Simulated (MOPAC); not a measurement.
**C3H4F4O (2,2,3,3-tetrafluoro-1-propanol) at PM6-D3H4**

Aim: the adiabatic ionisation energy of C3H4F4O (2,2,3,3-tetrafluoro-1-propanol) at PM6-D3H4, from 2 runs. 

The results are computed with MOPAC 23.2.5.

11 further runs of the same task are left out: 3 that didn't finish, 8 set aside as unsound or not needed.

**Measured values to compare with.**

CRC Handbook of Chemistry and Physics quotes, for the gas at 298.15 K: heat of formation -253.7 kcal/mol.

The runs below are set against these values where they give the same quantity.

**1. The molecule**

The species is C3H4F4O (12 atoms), meant as a singlet with charge 0. SMILES: `OCC(F)(F)C(F)F`. All atoms were displaced at random from a relaxed shape. The run starts from this shape.

Bond lengths: O1–C2 1.367 Å, C2–C3 1.558 Å, C3–F4 1.357 Å, C3–F5 1.365 Å, C3–C6 1.535 Å, C6–F7 1.340 Å, C6–F8 1.341 Å, O1–H9 0.960 Å, C2–H10 1.100 Å, C2–H11 1.103 Å, C6–H12 1.132 Å. Some angles: O1–C2–C3 111.1°, C2–C3–F4 110.9°, C2–C3–F5 108.9°, C2–C3–C6 111.8°, F4–C3–F5 105.7°, F4–C3–C6 110.0°, F5–C3–C6 109.3°, C3–C6–F7 110.4°, C3–C6–F8 111.7°, F7–C6–F8 108.9°.

**2. A structure relaxation at PM6-D3H4**

Contents of calc.mop:

```
MULLIK CYCLES=300 DISP EF PRECISE GNORM=0.01 SINGLET PM6-D3H4 AUX(PRECISION=6) T=10M THREADS=1
2,2,3,3-tetrafluoro-1-propanol, PM6-D3H4

O      0.235917 1     1.724740 1    -0.672747 1
C      0.953856 1     0.578350 1    -0.476906 1
C      0.232907 1    -0.369665 1     0.527028 1
F      1.001109 1    -1.452217 1     0.808408 1
F      0.069490 1     0.284643 1     1.713977 1
C     -1.137773 1    -0.819844 1     0.003594 1
F     -1.008300 1    -1.425316 1    -1.185027 1
F     -1.741403 1    -1.660133 1     0.856347 1
H      0.195151 1     2.241195 1     0.134947 1
H      1.970761 1     0.758367 1    -0.096704 1
H      1.034087 1     0.051389 1    -1.442263 1
H     -1.817256 1     0.074918 1    -0.131276 1
```

On the command line:

```sh
$ mopac calc.mop
```

calc.out:

```text
MOPAC v23.2.5
PM6-D3H4 CALCULATION RESULTS
[...]
 *  GNORM      - EXIT WHEN GRADIENT NORM DROPS BELOW 0.010
[...]
           Empirical Formula: C3 H4 O F4  =    12 atoms
      MOLECULAR POINT GROUP   :   C1
[...]
 CYCLE:     1 TIME:   0.008 TIME LEFT: 10.00M  GRAD.:    90.023 HEAT: -248.3481
[...]
 CYCLE:    60 TIME:   0.004 TIME LEFT: 10.00M  GRAD.:     0.009 HEAT: -254.0255
[...]
     SCF FIELD WAS ACHIEVED
[...]
                              SUM =       -254.02546 KCAL/MOL = FINAL HEAT OF FORMATION
          TOTAL ENERGY            =      -2598.50159 EV
          ELECTRONIC ENERGY       =      -8588.52002 EV
          CORE-CORE REPULSION     =       5990.01842 EV
          COSMO AREA              =        132.60 SQUARE ANGSTROMS
          COSMO VOLUME            =        125.48 CUBIC ANGSTROMS
          GRADIENT NORM           =          0.00897          =       0.00259 PER ATOM
          IONIZATION POTENTIAL    =         11.522753 EV
          HOMO LUMO ENERGIES (EV) =        -11.523  1.161
          NO. OF FILLED LEVELS    =         25
          MOLECULAR WEIGHT        =        132.0576         POINT GROUP:  C1
[...]
                             CARTESIAN COORDINATES
   1    O        0.153370894     1.713690218    -0.698728148
   2    C        1.006326411     0.606885311    -0.423749790
   3    C        0.258888583    -0.375967466     0.510945160
   4    F        1.028694821    -1.459336043     0.763937221
   5    F        0.131300422     0.165413021     1.749428896
   6    C       -1.150710156    -0.760999796    -0.025428149
   7    F       -1.029225110    -1.556608901    -1.115121728
   8    F       -1.814989573    -1.561591339     0.838679033
   9    H        0.152185703     2.355746333     0.048446042
  10    H        1.971174437     0.944433589     0.019468475
  11    H        1.158351467     0.149012389    -1.434842412
  12    H       -1.774040180     0.131566642    -0.280284102
[...]
              NET ATOMIC CHARGES AND DIPOLE CONTRIBUTIONS
  ATOM NO.   TYPE          CHARGE      No. of ELECS.   s-Pop       p-Pop
    1          O          -0.514442        6.5144     1.82089     4.69355
    2          C          -0.079761        4.0798     1.11766     2.96210
    3          C           0.246552        3.7534     1.17963     2.57382
    4          F          -0.156346        7.1563     1.97198     5.18437
    5          F          -0.175254        7.1753     1.97218     5.20307
    6          C           0.159487        3.8405     1.17469     2.66582
    7          F          -0.160551        7.1606     1.97186     5.18869
    8          F          -0.153452        7.1535     1.97177     5.18168
    9          H           0.317517        0.6825     0.68248
   10          H           0.156616        0.8434     0.84338
   11          H           0.186652        0.8133     0.81335
   12          H           0.172982        0.8270     0.82702
 DIPOLE           X         Y         Z       TOTAL
 POINT-CHG.     1.188     2.359    -0.761     2.749
 HYBRID        -0.075    -0.056     0.547     0.555
 SUM            1.113     2.303    -0.214     2.567
[...]
 * JOB ENDED NORMALLY *
[...]
```

Wall time 0.18 s (1 thread of Intel Xeon 6975P-C (Granite Rapids), shared host).

The path in brief:

| step | energy from the first frame kept (eV) | largest force (eV/Å) |
| --- | --- | --- |
| 0 | 0.0000 | 2.4328 |
| 3 | -0.1969 | 0.7300 |
| 6 | -0.2144 | 0.8865 |
| 9 | -0.2297 | 0.1914 |
| 12 | -0.2336 | 0.1165 |
| 15 | -0.2388 | 0.0691 |
| 18 | -0.2427 | 0.0282 |
| 21 | -0.2431 | 0.0283 |
| 24 | -0.2437 | 0.0358 |
| 27 | -0.2446 | 0.0294 |
| 30 | -0.2452 | 0.0227 |
| 33 | -0.2456 | 0.0249 |
| 36 | -0.2460 | 0.0131 |
| 39 | -0.2461 | 0.0090 |
| 42 | -0.2461 | 0.0042 |
| 45 | -0.2461 | 0.0029 |
| 48 | -0.2462 | 0.0102 |
| 51 | -0.2462 | 0.0042 |
| 54 | -0.2462 | 0.0007 |
| 57 | -0.2462 | 0.0004 |
| 59 | -0.2462 | 0.0002 |

After the run. Bond lengths: O1–C2 1.424 Å, C2–C3 1.549 Å, C3–F4 1.353 Å, C3–F5 1.358 Å, C3–C6 1.557 Å, C6–F7 1.355 Å, C6–F8 1.352 Å, O1–H9 0.985 Å, C2–H10 1.114 Å, C2–H11 1.120 Å, C6–H12 1.118 Å. Some angles: O1–C2–C3 108.7°, C2–C3–F4 110.3°, C2–C3–F5 110.1°, C2–C3–C6 112.7°, F4–C3–F5 101.7°, F4–C3–C6 112.4°, F5–C3–C6 109.1°, C3–C6–F7 110.0°, C3–C6–F8 111.8°, F7–C6–F8 102.1°.

**3. The doublet cation: a geometry optimisation at PM6-D3H4**

Contents of input.mop:

```
PM6-D3H4 DISP CHARGE=1 CYCLES=300 GNORM=0.05 AUX(PRECISION=9) THREADS=1
C3H4F4O optimise

O      0.153371 +1     1.713690 +1    -0.698728 +1
C      1.006326 +1     0.606885 +1    -0.423750 +1
C      0.258889 +1    -0.375967 +1     0.510945 +1
F      1.028695 +1    -1.459336 +1     0.763937 +1
F      0.131300 +1     0.165413 +1     1.749429 +1
C     -1.150710 +1    -0.761000 +1    -0.025428 +1
F     -1.029225 +1    -1.556609 +1    -1.115122 +1
F     -1.814990 +1    -1.561591 +1     0.838679 +1
H      0.152186 +1     2.355746 +1     0.048446 +1
H      1.971174 +1     0.944434 +1     0.019468 +1
H      1.158351 +1     0.149012 +1    -1.434842 +1
H     -1.774040 +1     0.131567 +1    -0.280284 +1
```

On the command line:

```sh
$ mopac input.mop
```

input.out:

```text
MOPAC v23.2.5
PM6-D3H4 CALCULATION RESULTS
[...]
 *  GNORM      - EXIT WHEN GRADIENT NORM DROPS BELOW 0.050
[...]
           Empirical Formula: C3 H4 O F4  =    12 atoms
      MOLECULAR POINT GROUP   :   C1
[...]
 CYCLE:     1 TIME:   0.008 TIME LEFT:  2.00D  GRAD.:    86.120 HEAT:-0.7666978
[...]
 CYCLE:    75 TIME:   0.004 TIME LEFT:  2.00D  GRAD.:     0.059 HEAT: -6.545578
[...]
     SCF FIELD WAS ACHIEVED
[...]
                              SUM =         -6.54558 KCAL/MOL = FINAL HEAT OF FORMATION
          TOTAL ENERGY            =      -2587.76200 EV
          ELECTRONIC ENERGY       =      -8561.50127 EV
          CORE-CORE REPULSION     =       5973.73927 EV
          COSMO AREA              =        133.34 SQUARE ANGSTROMS
          COSMO VOLUME            =        126.08 CUBIC ANGSTROMS
          GRADIENT NORM           =          0.05898          =       0.01702 PER ATOM
          IONIZATION POTENTIAL    =         17.860369 EV
          ALPHA SOMO LUMO (EV)    =        -17.860 -5.770
          BETA  SOMO LUMO (EV)    =        -18.030 -9.812
          NO. OF ALPHA ELECTRONS  =         25
          NO. OF BETA  ELECTRONS  =         24
          MOLECULAR WEIGHT        =        132.0576         POINT GROUP:  C1
[...]
                             CARTESIAN COORDINATES
   1    O        0.283739644     1.728304146    -0.598491096
   2    C        0.998091486     0.558776016    -0.487887838
   3    C        0.156640773    -0.374224032     0.564983809
   4    F        0.989134487    -1.354141084     0.914807178
   5    F        0.051159623     0.385159684     1.662951045
   6    C       -1.240742509    -0.847130513     0.041200199
   7    F       -1.114781223    -1.335502256    -1.209795134
   8    F       -1.623134242    -1.922356507     0.754570414
   9    H        0.810916527     2.535910221    -0.164241934
  10    H        2.065325883     0.651239645    -0.151895940
  11    H        0.888176237     0.035537941    -1.504055252
  12    H       -2.025786765    -0.047190056     0.075105621
[...]
              NET ATOMIC CHARGES AND DIPOLE CONTRIBUTIONS
  ATOM NO.   TYPE          CHARGE      No. of ELECS.   s-Pop       p-Pop
    1          O           0.101210        5.8988     1.86288     4.03591
    2          C          -0.281740        4.2817     1.17772     3.10402
    3          C           0.315584        3.6844     1.20897     2.47545
    4          F          -0.055261        7.0553     1.97230     5.08296
    5          F          -0.108160        7.1082     1.97203     5.13613
    6          C           0.128024        3.8720     1.17989     2.69209
    7          F          -0.114386        7.1144     1.97261     5.14177
    8          F          -0.065616        7.0656     1.97341     5.09220
    9          H           0.353578        0.6464     0.64642
   10          H           0.237335        0.7627     0.76266
   11          H           0.292198        0.7078     0.70780
   12          H           0.197234        0.8028     0.80277
 DIPOLE           X         Y         Z       TOTAL
 POINT-CHG.     3.137     7.637    -3.027     8.794
 HYBRID         0.549     0.424     0.140     0.708
 SUM            3.686     8.062    -2.887     9.323
[...]
                    (S**2)  =    0.766186
[...]
 * JOB ENDED NORMALLY *
[...]
```

Run time: 0.2 s. Hardware: 1 thread of Intel Xeon 6975P-C (Granite Rapids), shared host.

Step by step:

| step | energy from the first frame kept (eV) | largest force (eV/Å) |
| --- | --- | --- |
| 0 | 0.0000 | 1.9913 |
| 3 | -0.1578 | 0.7404 |
| 6 | -0.1744 | 0.6396 |
| 9 | -0.1881 | 0.2935 |
| 12 | -0.1973 | 0.1821 |
| 15 | -0.2090 | 0.1732 |
| 18 | -0.2179 | 0.1336 |
| 21 | -0.2229 | 0.1064 |
| 24 | -0.2260 | 0.0987 |
| 27 | -0.2305 | 0.0794 |
| 30 | -0.2360 | 0.1556 |
| 33 | -0.2437 | 0.1291 |
| 36 | -0.2471 | 0.1277 |
| 39 | -0.2488 | 0.0446 |
| 42 | -0.2498 | 0.1171 |
| 45 | -0.2504 | 0.0147 |
| 48 | -0.2505 | 0.0095 |
| 51 | -0.2506 | 0.0074 |
| 54 | -0.2506 | 0.0041 |
| 57 | -0.2506 | 0.0037 |
| 60 | -0.2506 | 0.0015 |
| 63 | -0.2506 | 0.0016 |
| 66 | -0.2506 | 0.0016 |
| 69 | -0.2502 | 0.0355 |
| 72 | -0.2506 | 0.0042 |
| 74 | -0.2506 | 0.0012 |

After the run. Bond lengths: O1–C2 1.375 Å, C2–C3 1.639 Å, C3–F4 1.333 Å, C3–F5 1.339 Å, C3–C6 1.565 Å, C6–F7 1.349 Å, C6–F8 1.346 Å, O1–H9 1.058 Å, C2–H10 1.123 Å, C2–H11 1.148 Å, C6–H12 1.121 Å. Some angles: O1–C2–C3 105.6°, C2–C3–F4 105.5°, C2–C3–F5 104.1°, C2–C3–C6 114.5°, F4–C3–F5 104.5°, F4–C3–C6 115.0°, F5–C3–C6 112.0°, C3–C6–F7 109.7°, C3–C6–F8 108.5°, F7–C6–F8 103.2°.

**4. Summary of results**

At PM6-D3H4:

| quantity | value |
| --- | --- |
| run 1, PM6-D3H4: total energy at the end | -95.49317 Eh |
| run 1, PM6-D3H4: dipole moment | 2.57 D |
| run 1, PM6-D3H4: HOMO energy | -11.52 eV |
| run 1, PM6-D3H4: LUMO energy | 1.16 eV |
| run 1, PM6-D3H4: HOMO–LUMO gap | 12.68 eV |
| run 1, PM6-D3H4: dispersion energy | -5.90 kJ/mol |
| run 1, PM6-D3H4: heat of formation | -254.0 kcal/mol |
| doublet cation: total energy at the end | -95.09850 Eh |
| doublet cation: HOMO energy (over α and β) | -17.86 eV |
| doublet cation: LUMO energy (over α and β) | -9.81 eV |
| doublet cation: dispersion energy | -5.69 kJ/mol |
| doublet cation: heat of formation | -6.5 kcal/mol |
| doublet cation: ⟨S²⟩ | 0.766 |
| adiabatic ionisation energy (to the doublet cation, no zero-point term) | 10.732 eV |

In words: The adiabatic ionisation energy (to the doublet cation, no zero-point term) is 10.73 eV (247 kcal/mol). The optimisation (run 1, PM6-D3H4) took 59 steps and changed the energy by -0.246 eV. The measured heat of formation at 298 K is -253.7 kcal/mol (CRC Handbook of Chemistry and Physics); the method is off by -0.4 kcal/mol. The optimisation (doublet cation) took 74 steps and changed the energy by -0.251 eV.
